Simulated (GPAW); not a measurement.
Here is a GPAW 26.7.0 calculation.

run.py

```python
from ase import Atoms
from ase.eos import EquationOfState
from ase.io import Trajectory
from ase.units import GPa
from gpaw import GPAW, PW

atoms = Atoms(['Te', 'Ti', 'S'],
              cell=[[3.6035012298, 0.0, 0.0],
                    [-1.8017506149, 3.1207236076, 0.0],
                    [0.0, 0.0, 6.5255863808]],
              scaled_positions=[[0.0, 0.0, 0.7470097],
                                [0.3333333333, 0.6666666667, 0.03326523],
                                [0.6666666667, 0.3333333333, 0.21972407]],
              pbc=True)

traj = Trajectory('eos.traj', 'w')
volumes, energies = [], []
for x in [0.94, 0.96, 0.98, 1.0, 1.02, 1.04, 1.06]:
    a = atoms.copy()
    a.set_cell(atoms.cell * x**(1 / 3), scale_atoms=True)
    calc = GPAW(mode=PW(600),
                xc='LDA',
                kpts={'size': (7, 7, 4), 'gamma': True},
                occupations={'name': 'fermi-dirac', 'width': 0.05},
                nbands=24,
                convergence={'density': 1e-05, 'energy': 1e-05},
                maxiter=150,
                txt=f'eos-{x:.2f}.txt')
    a.calc = calc
    energies.append(a.get_potential_energy(force_consistent=True))
    volumes.append(a.get_volume())
    p = -a.get_stress()[:3].mean() / GPa
    calc.write(f'eos-{x:.2f}.gpw')
    traj.write(a)
    print(f'{x:.2f} {volumes[-1]:10.4f} A^3 {energies[-1]:14.6f} eV {p:9.3f} GPa', flush=True)

v0, e0, B = EquationOfState(volumes, energies, eos='birchmurnaghan').fit()
print(f'V0 = {v0:.4f} A^3, E0 = {e0:.6f} eV, B0 = {B / GPa:.2f} GPa')
```

Potentials or basis: the program's PAW data sets (release 1.2.1) made for this functional, pw.

Command:

```bash
$ OMP_NUM_THREADS=1 python run.py
```

**Question.** Predict the bulk modulus at fixed shape and positions.

**Answer.** 84 GPa (rough).

**Question.** Predict the equilibrium volume.

**Answer.** 22.96 Å³/atom (rough: see the caveat).

Energy against volume, from the lowest point:
```
volume (Å³/atom)  energy (meV/atom)
          22.994               0.00
          23.483               3.01
          23.972              10.95
          24.461              23.17
          24.950              39.37
          25.440              59.08
          25.929              81.91
```

Caveat: the minimum lies near or beyond the end of the volumes run; the cell was scaled at fixed shape and fractional positions, which overstates the stiffness of a crystal with free parameters, most of all of layers and chains. Spin-orbit coupling is left out, which matters for the levels of Te.

The LDA equation of state behind this (3 atoms in its input) needed 2.7 min of wall time on one thread of Intel Xeon Platinum 8488C (Sapphire Rapids). The host was shared with other jobs.
